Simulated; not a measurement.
# GaSi3S2: one candidate of a structure search, part 2 of 2

The task: take a trial cell of GaSi3S2 to zero force and stress.

DFT PBE, scalar-relativistic, plane waves, PAW. Earlier steps stand in the parts before.

### Step 4. Final relaxation

The end of the coarse run is made exact in the group found at a tolerance of 0.06 Å and reduced to its primitive cell.

Input file input.yaml:

```yaml
crystal:
  lattice:
    - [3.2979500534, 0.0, 0.0]
    - [0.0, 3.2979500534, 0.0]
    - [0.0, 0.0, 9.5102096271]
  atoms:
    - { symbol: Ga, position: [0.5, 0.5, 0.5] }
    - { symbol: Si, position: [0.0, 0.0, 0.0] }
    - { symbol: Si, position: [0.0, 0.0, 0.7159060245] }
    - { symbol: Si, position: [0.0, 0.0, 0.2840939755] }
    - { symbol: S, position: [0.5, 0.5, 0.8213241297] }
    - { symbol: S, position: [0.5, 0.5, 0.1786758703] }
basis:
  ecutwfc: 420
kpoints:
  mp_grid: { grid: [12, 12, 4] }
hamiltonian:
  xc: pbe
scf:
  occupations: { method: gaussian, width: 0.1 }
output:
  forces: true
  stress: true
  eigenvalues: true
  write_density: true
  write_potential: true
  elf: true
  volumetric_format: npy
relax:
  adjacent_minimum: "off"
  f_tol: 0.01
  max_steps: 80
  cell: { stress_tol: 0.05 }
```

Launch:

```
$ dft run input.yaml --threads 1 --pin off --max-ram 2560MiB --backend cpu --events-out ev --progress --plain --runs-dir out
```

What it wrote:

```text
Warning: RAYON_NUM_THREADS=1 ignored (pool sized by the plan → 1); use --threads N
Engine: dft, x86_64-unknown-linux-gnu
Pseudopotentials: kind: paw
Pseudopotential: Ga, paw, valence charge 13, recommended cutoff 420 eV (normal), Ga.paw
Pseudopotential: Si, paw, valence charge 4, recommended cutoff 420 eV (normal), Si.paw
Pseudopotential: S, paw, valence charge 6, recommended cutoff 420 eV (normal), S.paw
Functional definition: PBE
  parameter kappa = 0.804
  parameter beta = 0.06672455060314922
  exchange = pbe_x(kappa = kappa, mu = beta*pi^2/3)
  correlation = pbe_c(beta = beta)
Crystal: 6 atoms, lattice volume = 103.438 Å³
Basis set: ecut = 420 eV, 2063 PW (Γ), exchange–correlation on 48×48×128 points (8 copies of the dense FFT grid, shifted against one another)
Bands: 25, of which v1, the nominal top of the filled ones, is band 19 counted from 1 (18 counted from 0)
Symmetry: 16 space group operations
Space group: P4/mmm (ITA 123), of the structure as read, at distance tolerance 4.7e-5 Å
k-points: 84 of 576
Non-local potential: Ga, projectors of the file, l = 0: 2, l = 1: 2, l = 2: 3, l = 3: 1
Non-local potential: Si, projectors of the file, l = 0: 2, l = 1: 2, l = 2: 2
Non-local potential: S, projectors of the file, l = 0: 2, l = 1: 2, l = 2: 2
PAW form: soft (Blöchl's): semilocal exchange-correlation on the pseudo side does not see the compensation charge
PAW one-centre angular grid: Ga, 590 points (default); XC on 64 Gauss nodes
PAW one-centre angular grid: Si, 110 points (default); XC on 64 Gauss nodes
PAW one-centre angular grid: S, 110 points (default); XC on 64 Gauss nodes
Initial density: superposition of atomic densities (neutral atoms: chi_scale 0, normalization atom), corrected by the library's trained network
Initial wavefunctions: pseudopotential atomic-orbital guess
Functional: x = pbe(κ = 0.804, μ = 0.2195149727645171), c = pbe(β = 0.06672455060314922)
SCF iter   1: F=—  HF=-7492.143116 eV  |F-HF|=—  |Δ(HF+E_count)|=         —  Δρ=2.89e-3  dr2=8.11e-3  ethr=1.77e-3  ⟨swp⟩=5.9  Hψ=9984  notcnv=0
preconditioner: auto → Kerker (q_TF=auto, 2.299 Å⁻¹)  [metal: Δε(μ)=0.013 eV  Ē_g=10.698 eV  σ=0.100 eV  W_gap=0.07  n_scr=18 (ndim 8)  ℏωp=22.2 eV  f_vac=0.000  D(μ)=2.39/eV (n_scr^D=18)]
SCF iter   2: F=—  HF=-7492.142412 eV  |F-HF|=—  |Δ(HF+E_count)|=   7.04e-4  Δρ=1.63e-3  dr2=3.09e-3  ethr=2.19e-5  ⟨swp⟩=1.7  Hψ=3094  notcnv=0
SCF iter   3: F=—  HF=-7492.142440 eV  |F-HF|=—  |Δ(HF+E_count)|=   2.78e-5  Δρ=3.58e-4  dr2=1.50e-4  ethr=8.35e-6  ⟨swp⟩=2.9  Hψ=3549  notcnv=0
SCF iter   4: F=—  HF=-7492.142383 eV  |F-HF|=—  |Δ(HF+E_count)|=   5.73e-5  Δρ=1.85e-4  dr2=3.74e-5  ethr=4.05e-7  ⟨swp⟩=2.2  Hψ=3390  notcnv=0
SCF iter   5: F=—  HF=-7492.142508 eV  |F-HF|=—  |Δ(HF+E_count)|=   1.26e-4  Δρ=6.55e-5  dr2=4.44e-6  ethr=1.01e-7  ⟨swp⟩=2.0  Hψ=3450  notcnv=0
SCF iter   6: F=—  HF=-7492.142510 eV  |F-HF|=—  |Δ(HF+E_count)|=   1.30e-6  Δρ=1.08e-5  dr2=1.38e-7  ethr=1.20e-8  ⟨swp⟩=2.5  Hψ=3250  notcnv=0
SCF iter   7: F=-7492.142510 eV  HF=-7492.142510 eV  |F-HF|=4.92e-9  |Δ(HF+E_count)|=   1.08e-8  Δρ=2.51e-6  dr2=1.20e-8  ethr=2.70e-10  ⟨swp⟩=10.2  Hψ=13315  notcnv=0
SCF 1 converged in 7 iterations: F = -7492.142510 eV  dr2 = 1.20e-8
relax step   1: F+E_penalty+E_count = -7492.14250974 eV  Δ(F+E_penalty+E_count) = +0.000e0 eV  max|allowed force component| = 1.014e-1 eV/Å  Δτ_max = 0.0000 Å  P = -0.318 GPa  Ω = 103.438 Å³  (7 SCF iters, dr2 threshold 1.00e-7 eV, accepted)
Crystal: 6 atoms, lattice volume = 103.094 Å³
Basis set: ecut = 420 eV, 2041 PW (Γ), exchange–correlation on 48×48×128 points (8 copies of the dense FFT grid, shifted against one another)
Initial density: handed on by an earlier stage of this run
Initial wavefunctions: those handed on with the density
iter 1 solved again at ethr=4.62e-5 eV; its pass at ethr=3.10e-3 eV (dr2=1.71e-2 eV) is discarded
SCF iter   1: F=—  HF=-7492.183375 eV  |F-HF|=—  |Δ(HF+E_count)|=         —  Δρ=2.81e-3  dr2=1.59e-2  ethr=4.62e-5  ⟨swp⟩=1.0  Hψ=11534  notcnv=0
preconditioner: auto → Kerker (q_TF=auto, 2.300 Å⁻¹)  [metal: Δε(μ)=0.004 eV  Ē_g=10.747 eV  σ=0.100 eV  W_gap=0.02  n_scr=18 (ndim 8)  ℏωp=22.2 eV  f_vac=0.000  D(μ)=2.73/eV (n_scr^D=18)]
SCF iter   2: F=—  HF=-7492.180832 eV  |F-HF|=—  |Δ(HF+E_count)|=   2.54e-3  Δρ=1.66e-3  dr2=5.53e-3  ethr=4.29e-5  ⟨swp⟩=1.0  Hψ=2100  notcnv=0
SCF iter   3: F=—  HF=-7492.179445 eV  |F-HF|=—  |Δ(HF+E_count)|=   1.39e-3  Δρ=2.38e-4  dr2=6.68e-5  ethr=1.50e-5  ⟨swp⟩=2.3  Hψ=2932  notcnv=0
SCF iter   4: F=—  HF=-7492.179567 eV  |F-HF|=—  |Δ(HF+E_count)|=   1.22e-4  Δρ=1.23e-4  dr2=1.17e-5  ethr=1.80e-7  ⟨swp⟩=2.0  Hψ=3573  notcnv=0
SCF iter   5: F=—  HF=-7492.179561 eV  |F-HF|=—  |Δ(HF+E_count)|=   6.85e-6  Δρ=5.32e-5  dr2=2.57e-6  ethr=3.17e-8  ⟨swp⟩=2.1  Hψ=3002  notcnv=0
SCF iter   6: F=-7492.179561 eV  HF=-7492.179561 eV  |F-HF|=3.16e-8  |Δ(HF+E_count)|=   3.82e-7  Δρ=1.10e-5  dr2=1.53e-7  ethr=1.62e-9  ⟨swp⟩=10.0  Hψ=15460  notcnv=0
SCF 2 converged in 6 iterations: F = -7492.179561 eV  dr2 = 1.53e-7
relax step   2: F+E_penalty+E_count = -7492.17956095 eV  Δ(F+E_penalty+E_count) = -3.705e-2 eV  max|allowed force component| = 1.290e-1 eV/Å  Δτ_max = 0.0265 Å  P = -0.315 GPa  Ω = 103.094 Å³  energy of the carried Pulay correction = +4.746e-5 eV  (6 SCF iters, dr2 threshold 6.00e-7 eV, accepted)
Crystal: 6 atoms, lattice volume = 99.136 Å³
Basis set: ecut = 420 eV, 1937 PW (Γ), exchange–correlation on 48×48×128 points (8 copies of the dense FFT grid, shifted against one another)
iter 1 solved again at ethr=1.60e-3 eV; its pass at ethr=3.10e-3 eV (dr2=5.92e-1 eV) is discarded
SCF iter   1: F=—  HF=-7492.246768 eV  |F-HF|=—  |Δ(HF+E_count)|=         —  Δρ=8.39e-3  dr2=5.85e-1  ethr=1.60e-3  ⟨swp⟩=1.0  Hψ=13916  notcnv=0
preconditioner: auto → Kerker (q_TF=auto, 2.315 Å⁻¹)  [metal: Δε(μ)=0.029 eV  Ē_g=10.962 eV  σ=0.100 eV  W_gap=0.16  n_scr=18 (ndim 8)  ℏωp=22.7 eV  f_vac=0.000  D(μ)=1.98/eV (n_scr^D=6)]
SCF iter   2: F=—  HF=-7492.208311 eV  |F-HF|=—  |Δ(HF+E_count)|=   3.85e-2  Δρ=5.14e-3  dr2=2.06e-1  ethr=1.58e-3  ⟨swp⟩=1.1  Hψ=2109  notcnv=0
SCF iter   3: F=—  HF=-7492.185409 eV  |F-HF|=—  |Δ(HF+E_count)|=   2.29e-2  Δρ=1.08e-3  dr2=2.71e-3  ethr=5.57e-4  ⟨swp⟩=1.9  Hψ=2367  notcnv=0
SCF iter   4: F=—  HF=-7492.185321 eV  |F-HF|=—  |Δ(HF+E_count)|=   8.86e-5  Δρ=6.20e-4  dr2=2.72e-4  ethr=7.33e-6  ⟨swp⟩=2.1  Hψ=3776  notcnv=0  defer=1
SCF iter   5: F=—  HF=-7492.184948 eV  |F-HF|=—  |Δ(HF+E_count)|=   3.72e-4  Δρ=2.18e-4  dr2=5.14e-5  ethr=7.34e-7  ⟨swp⟩=3.0  Hψ=3792  notcnv=0  defer=1
SCF iter   6: F=—  HF=-7492.185032 eV  |F-HF|=—  |Δ(HF+E_count)|=   8.40e-5  Δρ=4.56e-5  dr2=3.20e-6  ethr=1.39e-7  ⟨swp⟩=2.4  Hψ=3724  notcnv=0  defer=1
SCF iter   7: F=-7492.185031 eV  HF=-7492.185031 eV  |F-HF|=1.88e-7  |Δ(HF+E_count)|=   1.47e-6  Δρ=1.11e-5  dr2=2.85e-7  ethr=1.62e-9  ⟨swp⟩=12.3  Hψ=20868  notcnv=0
SCF 3 converged in 7 iterations: F = -7492.185031 eV  dr2 = 2.85e-7
relax step   3: F+E_penalty+E_count = -7492.18503064 eV  Δ(F+E_penalty+E_count) = -5.470e-3 eV  max|allowed force component| = 4.808e-2 eV/Å  Δτ_max = 0.1037 Å  P = +0.782 GPa  Ω = 99.136 Å³  energy of the carried Pulay correction = +6.061e-4 eV  (7 SCF iters, dr2 threshold 6.00e-7 eV, accepted)
[... 13 lines left out ...]
relax step   4: F+E_penalty+E_count = -7492.21768405 eV  Δ(F+E_penalty+E_count) = -3.265e-2 eV  max|allowed force component| = 8.775e-2 eV/Å  Δτ_max = 0.0300 Å  P = -0.358 GPa  Ω = 101.467 Å³  energy of the carried Pulay correction = +2.746e-4 eV  (7 SCF iters, dr2 threshold 6.00e-7 eV, accepted)
[... 11 lines left out ...]
relax step   5: F+E_penalty+E_count = -7492.18819836 eV  Δ(F+E_penalty+E_count) = +2.949e-2 eV  max|allowed force component| = 2.006e-1 eV/Å  Δτ_max = 0.0730 Å  P = +0.308 GPa  Ω = 101.955 Å³  energy of the carried Pulay correction = +2.061e-4 eV  (6 SCF iters, dr2 threshold 6.00e-7 eV, rejected (line search))
[... 14 lines left out ...]
relax step   6: F+E_penalty+E_count = -7492.21701805 eV  Δ(F+E_penalty+E_count) = +6.660e-4 eV  max|allowed force component| = 1.368e-1 eV/Å  Δτ_max = 0.0426 Å  P = +0.585 GPa  Ω = 100.739 Å³  energy of the carried Pulay correction = +3.772e-4 eV  (9 SCF iters, rejected (line search))
[... 13 lines left out ...]
relax step   7: F+E_penalty+E_count = -7492.22179922 eV  Δ(F+E_penalty+E_count) = -4.115e-3 eV  max|allowed force component| = 1.086e-2 eV/Å  Δτ_max = 0.0204 Å  P = -0.013 GPa  Ω = 101.198 Å³  energy of the carried Pulay correction = +3.125e-4 eV  (8 SCF iters, accepted)
[... 9 lines left out ...]
relax step   8: F+E_penalty+E_count = -7492.22194953 eV  Δ(F+E_penalty+E_count) = -1.503e-4 eV  max|allowed force component| = 9.595e-3 eV/Å  Δτ_max = 0.0032 Å  P = +0.016 GPa  Ω = 101.134 Å³  energy of the carried Pulay correction = +3.214e-4 eV  (5 SCF iters, dr2 threshold 5.01e-8 eV, accepted)
Basis set: ecut = 420 eV, 1985 PW (Γ), exchange–correlation on 48×48×144 points (8 copies of the dense FFT grid, shifted against one another)
Initial wavefunctions: pseudopotential atomic-orbital guess (no wavefunctions were taken with the density)
iter 1 solved again at ethr=4.20e-7 eV; its pass at ethr=3.10e-3 eV (dr2=1.55e-4 eV) is discarded
SCF iter   1: F=—  HF=-7492.221436 eV  |F-HF|=—  |Δ(HF+E_count)|=         —  Δρ=2.15e-4  dr2=1.19e-6  ethr=4.20e-7  ⟨swp⟩=2.9  Hψ=14934  notcnv=0
preconditioner: auto → Kerker (q_TF=auto, 2.307 Å⁻¹)  [metal: Δε(μ)=0.018 eV  Ē_g=10.819 eV  σ=0.100 eV  W_gap=0.10  n_scr=18 (ndim 8)  ℏωp=22.5 eV  f_vac=0.000  D(μ)=1.66/eV (n_scr^D=4)]
SCF iter   2: F=—  HF=-7492.221733 eV  |F-HF|=—  |Δ(HF+E_count)|=   2.97e-4  Δρ=1.10e-4  dr2=4.21e-7  ethr=3.20e-9  ⟨swp⟩=2.1  Hψ=3350  notcnv=0
SCF iter   3: F=—  HF=-7492.221785 eV  |F-HF|=—  |Δ(HF+E_count)|=   5.24e-5  Δρ=1.39e-5  dr2=1.51e-8  ethr=1.14e-9  ⟨swp⟩=2.0  Hψ=3472  notcnv=0
SCF iter   4: F=—  HF=-7492.221786 eV  |F-HF|=—  |Δ(HF+E_count)|=   7.76e-7  Δρ=2.60e-6  dr2=2.63e-9  ethr=4.08e-11  ⟨swp⟩=2.0  Hψ=3612  notcnv=0
SCF iter   5: F=—  HF=-7492.221786 eV  |F-HF|=—  |Δ(HF+E_count)|=   2.18e-8  Δρ=5.58e-7  dr2=7.18e-10  ethr=7.12e-12  ⟨swp⟩=2.0  Hψ=3436  notcnv=0
SCF iter   6: F=—  HF=-7492.221786 eV  |F-HF|=—  |Δ(HF+E_count)|=  1.83e-10  Δρ=3.17e-7  dr2=1.27e-10  ethr=1.94e-12  ⟨swp⟩=2.2  Hψ=3593  notcnv=0
SCF iter   7: F=-7492.221786 eV  HF=-7492.221786 eV  |F-HF|=7.28e-12  |Δ(HF+E_count)|=  2.26e-10  Δρ=3.68e-8  dr2=6.12e-12  ethr=1.00e-12  ⟨swp⟩=5.2  Hψ=8306  notcnv=0
SCF 9 converged in 7 iterations: F = -7492.221786 eV  dr2 = 6.12e-12
relax step   9: F+E_penalty+E_count = -7492.22178626 eV  Δ(F+E_penalty+E_count) = +1.633e-4 eV  max|allowed force component| = 9.459e-3 eV/Å  Δτ_max = 0.0000 Å  P = +0.016 GPa  Ω = 101.134 Å³  stress off target by 2.46e-2 GPa  SCF on the basis re-selected at this cell (its energy is not comparable with the rows above)  (7 SCF iters)
basis re-selected at this cell: Δ(F+E_penalty+E_count) = +1.633e-4 eV, ΔP = -0.000 GPa vs the last step (what re-selecting the basis moved, of the pressure what is left beyond the Pulay correction that the steps carried, after the strain that the cell walked since its last selection, with what the two solves' SCF thresholds leave and, on support functions, any second-order correction that the steps lacked; it is no measure of the basis error at this ecutwfc). The dense FFT grid was sized anew with the basis: this SCF ran on 24×24×72 points, the steps before it on 24×24×64, so part of this shift can come from that change (see relax.cell in the input reference). This SCF's stress stands 2.46e-2 GPa from its target on what of the cell is left free (relax.cell.stress_tol is 5.00e-2 GPa) and its largest allowed force component is 9.46e-3 eV/Å (relax.f_tol is 1.00e-2 eV/Å): within both
SCF converged after 7 iterations
Free energy (F): -7492.221786 eV
Harris-Foulkes:  -7492.221786 eV  (|F-HF|=7.28e-12)
Internal energy: -7492.213477 eV  (E = F + TS)
E sigma→0 (E₀):  -7492.217631 eV
Entropy (-TS):   -0.008310 eV (-1.385 meV/atom)
Fermi energy:    9.483037 eV
--- Per-component energies (eV) ---
  E_band       = 30.799122
  E_kinetic    = 443.890309
  E_local      = -2512.009984  (includes V_loc(G=0)·N_el)
  E_nonlocal   = 556.686925
  E_hartree    = 1167.107672
  E_xc         = -429.433241
  E_vxc        = -373.427301  (∫ρ·V_xc dr)
  E_paw        = -4720.343649  (= ΣΔE_a)
  E_vpaw       = -418.555998  (= ΣTr[D̂ρ^β])
  E_aug_tail   = -0.000104  (compensation charges beyond the density's cutoff)
  E_ewald      = -1998.111405
  E_smearing   = -0.008310  (= −TS)
  E_closure    = 0.000000  (closes the sum)
  Σ components = -7492.221786   (vs F -7492.221786, Δ=0.00e0)
--- Forces (eV/Å), atoms counted from 1 ---
  atom   1  Ga    -0.00000000     0.00000000     0.00000000
  atom   2  Si    -0.00000000     0.00000000     0.00000000
  atom   3  Si     0.00000000     0.00000000    -0.00945864
  atom   4  Si     0.00000000     0.00000000     0.00945864
  atom   5  S     -0.00000000     0.00000000     0.00792536
  atom   6  S      0.00000000     0.00000000    -0.00792536
  max |Σ_I F_I| component: 1.08e-18 eV/Å
--- Stress (GPa, compression-positive) ---
        0.012230       0.000000       0.000000
        0.000000       0.012230       0.000000
        0.000000      -0.000000       0.024649
  P = ⅓ Tr σ = 0.0164 GPa (0.164 kbar)
--- Band table (eV; the first three rows and the last of 84) ---
  k-point 0: bands = ["-6.8350", "-6.4472", "-5.4660", "-5.4259", "-5.3690", "-5.3690", "-5.3204", "-1.1780", "1.3805", "1.4983", "5.5960", "5.9270", "5.9270", "6.2058", "6.2058", "6.7277", "8.3628", "9.9316", "11.0243", "11.9559", "11.9559", "12.0324", "12.6333", "13.5411", "14.1970"]
  k-point 1: bands = ["-6.8198", "-6.4697", "-5.4660", "-5.4221", "-5.3690", "-5.3690", "-5.3204", "-0.9936", "0.3912", "2.6199", "5.1163", "5.9362", "5.9362", "6.1942", "6.1942", "6.8968", "8.1130", "9.9613", "11.2883", "12.0599", "12.0974", "12.0974", "12.5818", "13.3823", "13.3823"]
  k-point 2: bands = ["-6.8027", "-6.4942", "-5.4660", "-5.4183", "-5.3690", "-5.3690", "-5.3204", "-0.5577", "-0.3357", "3.5201", "4.3815", "5.9463", "5.9463", "6.1818", "6.1818", "7.0466", "7.8884", "9.9911", "11.4644", "12.0929", "12.3456", "12.3456", "12.5257", "12.8987", "12.8987"]
  k-point 83: bands = ["-5.4381", "-5.4231", "-5.4231", "-5.3762", "-5.2696", "-3.7122", "-3.5144", "1.9158", "1.9158", "2.2342", "2.2342", "2.3066", "3.0572", "5.0407", "5.3644", "5.4028", "7.2981", "7.2981", "7.6882", "7.6907", "7.6907", "8.1456", "11.1307", "12.1415", "12.1415"]
--- Relaxed structure (8 steps of the walk, 6 accepted, 1 SCFs on fresh bases) ---
  F+E_penalty+E_count = -7492.22178626 eV   max|allowed force component| = 9.459e-3 eV/Å   (the final SCF, on the basis selected at the relaxed cell)
  cell:  # Å, volume = 101.1341 Å³
    - [3.2026381702994176, -1.6913565126831214e-33, 0.0]
    - [-1.6913565126831214e-33, 3.2026381702994176, 0.0]
    - [0.0, 0.0, 9.86011708884302]
  atoms:
    - { symbol: Ga, position: [0.49999999999999994, 0.49999999999999994, 0.5] }
    - { symbol: Si, position: [-1.1824031686312623e-34, 1.6006165080185257e-35, 7.600268308113809e-21] }
    - { symbol: Si, position: [2.227936517099421e-35, 1.2926594126515408e-36, 0.7076572895287737] }
    - { symbol: Si, position: [1.8629503299978093e-35, -2.243144274895321e-36, 0.2923427104712264] }
    - { symbol: S, position: [0.49999999999999994, 0.49999999999999994, 0.8182119132452805] }
    - { symbol: S, position: [0.49999999999999994, 0.49999999999999994, 0.1817880867547197] }
```

Run time: 2.4 min. Hardware: 1 thread of Intel Xeon Platinum 8259CL at 2.50GHz (Skylake/Cascade Lake), shared host; peak memory 0.57 GiB.

Step by step:

```csv
step,energy from step 1 (eV/cell),largest force component (eV/Å),pressure (GPa),volume (Å³)
1,0.0000,0.1014,-0.32,103.44
2,-0.0371,0.1290,-0.31,103.09
3,-0.0425,0.0481,0.78,99.14
4,-0.0752,0.0878,-0.36,101.47
5,-0.0457,0.2006,0.31,101.95
6,-0.0745,0.1368,0.59,100.74
7,-0.0793,0.0109,-0.01,101.20
8,-0.0794,0.0096,0.02,101.13
9,-0.0793,0.0095,0.02,101.13
```

Step 1 is the start. Step 9 repeats the geometry before it on a plane-wave basis chosen anew for that cell, so its energy need not be comparable with the rows above. Steps 5, 6 were tried and not accepted.

|  | before | after | change |
| --- | --- | --- | --- |
| a (Å) | 3.298 | 3.203 | -2.9 % |
| b (Å) | 3.298 | 3.203 | -2.9 % |
| c (Å) | 9.510 | 9.860 | +3.7 % |
| volume (Å³/atom) | 17.24 | 16.86 | -2.2 % |
| shortest distance (Å) | 2.538 | 2.513 | -1.0 % |
| space group (0.01 Å) | P4/mmm | P4/mmm | same |

The run keeps the 16 symmetry operations of the start, so it could not have lowered the symmetry.

Density in a lattice plane of the grid's cell (edges 3.20 and 9.86 Å, at 0.500 of the third edge), which holds Ga and S.

Ten even steps from '0' (0.08 e/Å³) to '9' (42.69 e/Å³):
```
00000000
00000000
00000000
00000000
00000000
00000000
00000000
00000000
00001000
00029200
00001000
00000000
00000000
00000000
00000000
00000000
00000000
00000000
00000000
00000000
```
Columns run along the first of these edges and rows up along the second, over one cell in 8 and 20 even steps from the bottom left corner. Atoms in the plane (fractional): Ga at (0.50, 0.50), S at (0.50, 0.82), S at (0.50, 0.18).

ELF in the same plane.

Values, 12 rows by 6 columns:
```
0.12 0.24 0.69 0.83 0.69 0.24
0.08 0.59 0.70 0.08 0.70 0.59
0.13 0.44 0.79 0.74 0.79 0.44
0.17 0.16 0.16 0.17 0.16 0.16
0.22 0.30 0.29 0.28 0.29 0.30
0.24 0.29 0.15 0.29 0.15 0.29
0.22 0.30 0.29 0.28 0.29 0.30
0.17 0.16 0.16 0.17 0.16 0.16
0.13 0.44 0.79 0.74 0.79 0.44
0.08 0.59 0.70 0.08 0.70 0.59
0.12 0.24 0.69 0.83 0.69 0.24
0.33 0.21 0.08 0.05 0.08 0.21
```
Columns run along the first of these edges and rows up along the second, over one cell in 6 and 12 even steps from the bottom left corner. Atoms in the plane (fractional): Ga at (0.50, 0.50), S at (0.50, 0.82), S at (0.50, 0.18).

Both are smooth fields of the valence electrons: close to the nuclei they are not physical.

Outside the cores ELF peaks at 0.90 beside Si, off the lines to its neighbours, 0.9 Å from Si; 0.88 beside S, off the lines to its neighbours, 0.8 Å from S; 0.85 in the shell around S, 0.8 Å from S.

### Step 5. Changing settings: mp_grid.grid [6, 6, 2], occupations.method fermi_dirac, occupations.width 0.001

Input file input.yaml:

```yaml
crystal:
  lattice:
    - [3.2026381703, 0.0, 0.0]
    - [0.0, 3.2026381703, 0.0]
    - [0.0, 0.0, 9.8601170888]
  atoms:
    - { symbol: Ga, position: [0.5, 0.5, 0.5] }
    - { symbol: Si, position: [0.0, 0.0, 0.0] }
    - { symbol: Si, position: [0.0, 0.0, 0.7076572895] }
    - { symbol: Si, position: [0.0, 0.0, 0.2923427105] }
    - { symbol: S, position: [0.5, 0.5, 0.8182119132] }
    - { symbol: S, position: [0.5, 0.5, 0.1817880868] }
basis:
  ecutwfc: 420
kpoints:
  mp_grid: { grid: [6, 6, 2] }
hamiltonian:
  xc: pbe
scf:
  occupations: { method: fermi_dirac, width: 0.001 }
output:
  forces: true
  eigenvalues: true
  stress: true
```

Launch:

```
$ dft run input.yaml --threads 1 --pin off --max-ram 2560MiB --backend cpu --events-out ev --progress --plain --runs-dir out
```

What it wrote (excerpt; [...] marks lines left out):

```text
Warning: RAYON_NUM_THREADS=1 ignored (pool sized by the plan → 1); use --threads N
[...]
Pseudopotentials: kind: paw
Pseudopotential: Ga, paw, valence charge 13, recommended cutoff 420 eV (normal), Ga.paw
Pseudopotential: Si, paw, valence charge 4, recommended cutoff 420 eV (normal), Si.paw
Pseudopotential: S, paw, valence charge 6, recommended cutoff 420 eV (normal), S.paw
Functional definition: PBE
[...]
Crystal: 6 atoms, lattice volume = 101.134 Å³
[...]
  atom   3  Si     0.00000000     0.00000000     0.17154398
  atom   4  Si     0.00000000     0.00000000    -0.17154398
  atom   5  S      0.00000000     0.00000000    -0.04829749
  atom   6  S      0.00000000     0.00000000     0.04829749
[...]
--- Stress (GPa, compression-positive) ---
        2.182869       0.000000       0.000000
        0.000000       2.182869       0.000000
        0.000000       0.000000      -1.330868
  P = ⅓ Tr σ = 1.0116 GPa (10.116 kbar)
--- Band table (eV; the first three rows and the last of 20) ---
[... band rows left out ...]
[...]
```

Wall time 3.4 s (1 thread of Intel Xeon Platinum 8259CL at 2.50GHz (Skylake/Cascade Lake), shared host); peak memory 0.42 GiB.

```tsv
run	ending	energy change	pressure (GPa)	gap (eV)	force (eV/Å)	cycles	time
step 4	converged	0	0.0	0.00	0.01	-	2.4 min
variant	converged	+13.5 meV/atom (σ→0)	1.0	0.00	0.17	7	3.4 s
```

Changing the k-point mesh and smearing moves the energy by +13.5 meV/atom (σ→0 values), and the pressure goes from 0.0 to 1.0 GPa and the largest force goes from 0.01 to 0.17 eV/Å. More than one kind of setting changed, and this run alone doesn't tell their shares apart. These settings are too coarse to quote as the system's properties.

### Step 6. Summary of results

What follows sums up all 2 parts. Changes of volume or cell count from the first structure of part 1.

| quantity | value |
| --- | --- |
| symmetry at the end (tolerance 0.05 Å) | space group P4/mmm (No. 123) |
| conventional cell | a = 3.203 Å, b = 3.203 Å, c = 9.860 Å, α = 90.00°, β = 90.00°, γ = 90.00° |
| volume | 16.86 Å³/atom |
| energy over the elements | +0.39 eV/atom |
| gap on the mesh | none (metal) |

In words: The space group P4/mmm (No. 123) is kept, and the volume per atom shrinks by 20.9 % from the first guess. With a positive formation energy it can't be a ground state. No finished test with a distortion of lower symmetry is shown, so the end may be a saddle point. Spin polarisation is off in the runs that give these values; a magnetic solution could lie lower.
